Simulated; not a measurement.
The system is RuW.

```
CELL_PARAMETERS angstrom
2.76681 0.00000 0.00000
-1.38340 2.39613 0.00000
0.00000 0.00000 4.46224
ATOMIC_POSITIONS crystal
W 0.66667 0.33333 0.00000
Ru 0.00000 0.00000 0.50000
```

The cell comes from a database or a generator and needn't be the stable form of this composition.

A run of the program on this cell left the log below. Logs are shortened: lines on timing, memory, paths and dates and some standing lists are left out, and cuts for length are marked.

```text
Warning: RAYON_NUM_THREADS=2 ignored (pool sized by the plan → 2); use --threads N
Engine: dft, x86_64-unknown-linux-gnu
Pseudopotentials: kind: paw
Pseudopotential: W, paw, valence charge 14, recommended cutoff 420 eV (normal), W.paw
Pseudopotential: Ru, paw, valence charge 16, recommended cutoff 420 eV (normal), Ru.paw
Functional definition: PBEsol
  exchange = pbesol_x
  correlation = pbesol_c
Crystal: 2 atoms, lattice volume = 29.583 Å³
Basis set: ecut = 420 eV, 579 PW (Γ), exchange–correlation on 40×40×60 points (8 copies of the dense FFT grid, shifted against one another)
Bands: 19, of which v1, the nominal top of the filled ones, is band 15 counted from 1 (14 counted from 0)
Symmetry: 12 space group operations
Space group: P-6m2 (ITA 187), of the structure as read, at distance tolerance 3.1e-5 Å
k-points: 64 of 726 (time reversal used)
Non-local potential: W, projectors of the file, l = 0: 3, l = 1: 2, l = 2: 2, l = 3: 1
Non-local potential: Ru, projectors of the file, l = 0: 3, l = 1: 2, l = 2: 2, l = 3: 1
PAW form: soft (Blöchl's): semilocal exchange-correlation on the pseudo side does not see the compensation charge
PAW frozen core: W, regenerated for the run's functional, and the local potential with it (the file was generated under x = pbe(κ = 0.804, μ = 0.2195149727645171), c = pbe(β = 0.06672455060314922))
PAW frozen core: Ru, regenerated for the run's functional, and the local potential with it (the file was generated under x = pbe(κ = 0.804, μ = 0.2195149727645171), c = pbe(β = 0.06672455060314922))
PAW one-centre angular grid: W, 590 points (default); XC on 64 Gauss nodes
PAW one-centre angular grid: Ru, 590 points (default); XC on 64 Gauss nodes
Initial density: superposition of atomic densities (neutral atoms: chi_scale 0, normalization atom), corrected by the library's trained network
Initial wavefunctions: pseudopotential atomic-orbital guess
Functional: x = pbesol(κ = 0.804, μ = 0.12345679012345678), c = pbesol(β = 0.046)
SCF iter   1: F=—  HF=-16072.892721 eV  |F-HF|=—  |Δ(HF+E_count)|=         —  Δρ=1.40e-2  dr2=8.05e-2  ethr=1.77e-3  ⟨swp⟩=5.2  Hψ=4944  notcnv=0
preconditioner: auto → none  [metal: Δε(μ)=0.009 eV  Ē_g=5.562 eV  σ=0.050 eV  W_gap=0.04  n_scr=8 (ndim 8)  ℏωp=25.5 eV  f_vac=0.000  D(μ)=1.71/eV (n_scr^D=22)  sad-step TF]
SCF iter   2: F=—  HF=-16072.889338 eV  |F-HF|=—  |Δ(HF+E_count)|=   3.38e-3  Δρ=9.26e-3  dr2=5.05e-2  ethr=2.68e-4  ⟨swp⟩=1.1  Hψ=1735  notcnv=0
SCF iter   3: F=—  HF=-16072.884618 eV  |F-HF|=—  |Δ(HF+E_count)|=   4.72e-3  Δρ=1.40e-3  dr2=6.01e-4  ethr=1.68e-4  ⟨swp⟩=1.7  Hψ=1309  notcnv=0
[... 85 lines left out ...]
Internal energy: -16072.881458 eV  (E = F + TS)
E sigma→0 (E₀):  -16072.888389 eV
Entropy (-TS):   -0.013863 eV (-6.931 meV/atom)
Fermi energy:    22.889890 eV
--- Per-component energies (eV) ---
  E_band       = -125.140349
  E_kinetic    = 966.648305
  E_local      = -1885.320899  (includes V_loc(G=0)·N_el)
  E_nonlocal   = 348.622543
  E_hartree    = 636.489551
  E_xc         = -455.418554
  E_vxc        = -478.298299  (∫ρ·V_xc dr)
  E_paw        = -11835.738790  (= ΣΔE_a)
  E_vpaw       = -349.770837  (= ΣTr[D̂ρ^β])
  E_aug_tail   = -0.000264  (compensation charges beyond the density's cutoff)
  E_ewald      = -3848.638439
  E_core_change = 0.475088  (= ΣΔE_core)
  E_smearing   = -0.013863  (= −TS)
  E_closure    = 0.000000  (closes the sum)
  Σ components = -16072.895320   (vs F -16072.895320, Δ=0.00e0)
--- Forces (eV/Å), atoms counted from 1 ---
  atom   1  W      0.00000000     0.00000000    -0.00000000
  atom   2  Ru     0.00000000     0.00000000    -0.00000000
  max |Σ_I F_I| component: 5.26e-17 eV/Å
--- Stress (GPa, compression-positive) ---
        2.007792      -0.000000       0.000000
       -0.000000       2.007792      -0.000000
        0.000000      -0.000000       2.004553
  P = ⅓ Tr σ = 2.0067 GPa (20.067 kbar)
--- Band table (eV; the first three rows and the last of 64) ---
  k-point 0: bands = ["-50.5804", "-49.4846", "-19.5770", "-19.1947", "-19.1947", "-14.8554", "-14.2003", "-14.2003", "14.2502", "17.1325", "20.9975", "20.9975", "21.5573", "22.5118", "22.5118", "22.8099", "22.8099", "24.2548", "26.7230"]
  k-point 1: bands = ["-50.5787", "-49.4866", "-19.5588", "-19.1944", "-19.1944", "-14.8844", "-14.2009", "-14.2009", "14.5505", "17.2077", "20.9132", "20.9132", "21.3514", "22.1448", "22.1448", "23.3371", "23.3371", "23.4459", "26.7575"]
  k-point 2: bands = ["-50.5753", "-49.4906", "-19.5219", "-19.1937", "-19.1937", "-14.9428", "-14.2020", "-14.2020", "15.3139", "17.3126", "20.8096", "20.8096", "20.8516", "21.7414", "21.7414", "22.0465", "24.0900", "24.0900", "26.7174"]
  k-point 63: bands = ["-50.4478", "-49.3957", "-19.7097", "-19.5792", "-19.4253", "-15.1543", "-14.9253", "-14.7209", "18.5226", "18.6963", "19.5789", "19.6726", "20.7133", "21.4064", "23.0203", "23.3202", "25.3525", "26.9641", "30.6939"]
--- Relaxed structure (5 steps of the walk, 4 accepted, 1 SCFs on fresh bases) ---
  F+E_penalty+E_count = -16072.89532026 eV   max|allowed force component| = 1.995e-17 eV/Å   (the final SCF, on the basis selected at the relaxed cell)
  cell:  # Å, volume = 28.8919 Å³
    - [2.7545050504068054, -1.3659671363000024e-18, -4.5945297998311226e-34]
    - [-1.3772525252034027, 2.3854713485048293, 3.0777513736636987e-35]
    - [-7.409943160851977e-34, -3.704971580425988e-34, 4.397017304775525]
  atoms:
    - { symbol: W, position: [0.6666666666666666, 0.3333333333333333, 0.0] }
    - { symbol: Ru, position: [-2.7755575615628914e-17, 1.071690733188453e-34, 0.5] }
```

Task: Write the input and the command behind it.

Result: Relaxation of cell and atoms with PBEsol, no spin polarisation. The files as run (others can give the same):

input.yaml
```yaml
crystal:
  lattice:
    - [2.7668085886, 0.0, 0.0]
    - [-1.3834042943, 2.3961265251, 0.0]
    - [0.0, 0.0, 4.46223994]
  atoms:
    - { symbol: W, position: [0.6666666667, 0.3333333333, 0.0] }
    - { symbol: Ru, position: [0.0, 0.0, 0.5] }
hamiltonian:
  xc: pbesol
  pseudopotentials: { kind: paw }
kpoints:
  mp_grid: { grid: [11, 11, 6] }
scf:
  occupations: { method: fermi_dirac, width: 0.05 }
output:
  forces: true
  stress: true
  eigenvalues: true
relax:
  f_tol: 0.01
  max_steps: 40
  cell: { stress_tol: 0.05, p_target: 2.0 }
```

Potentials or basis: built-in PAW.
Run with:
```bash
$ dft run input.yaml --threads 2 --pin off --max-ram 5632MiB --backend cpu --events-out ev --progress --plain --runs-dir out
```

Caveat: the plane-wave basis is chosen anew once the cell has moved, so the energies of steps on either side of that aren't comparable; the PAW data sets come from PBE, with cores solved anew for the run's functional, which leaves a small shift of forces and pressure.

The PBEsol cell relaxation behind this (2 atoms in its input) took 7.3 s (wall time) on 2 threads of Intel Xeon 6975P-C (Granite Rapids), with a peak memory of 0.37 GiB. The host was shared, and the program was a development build.
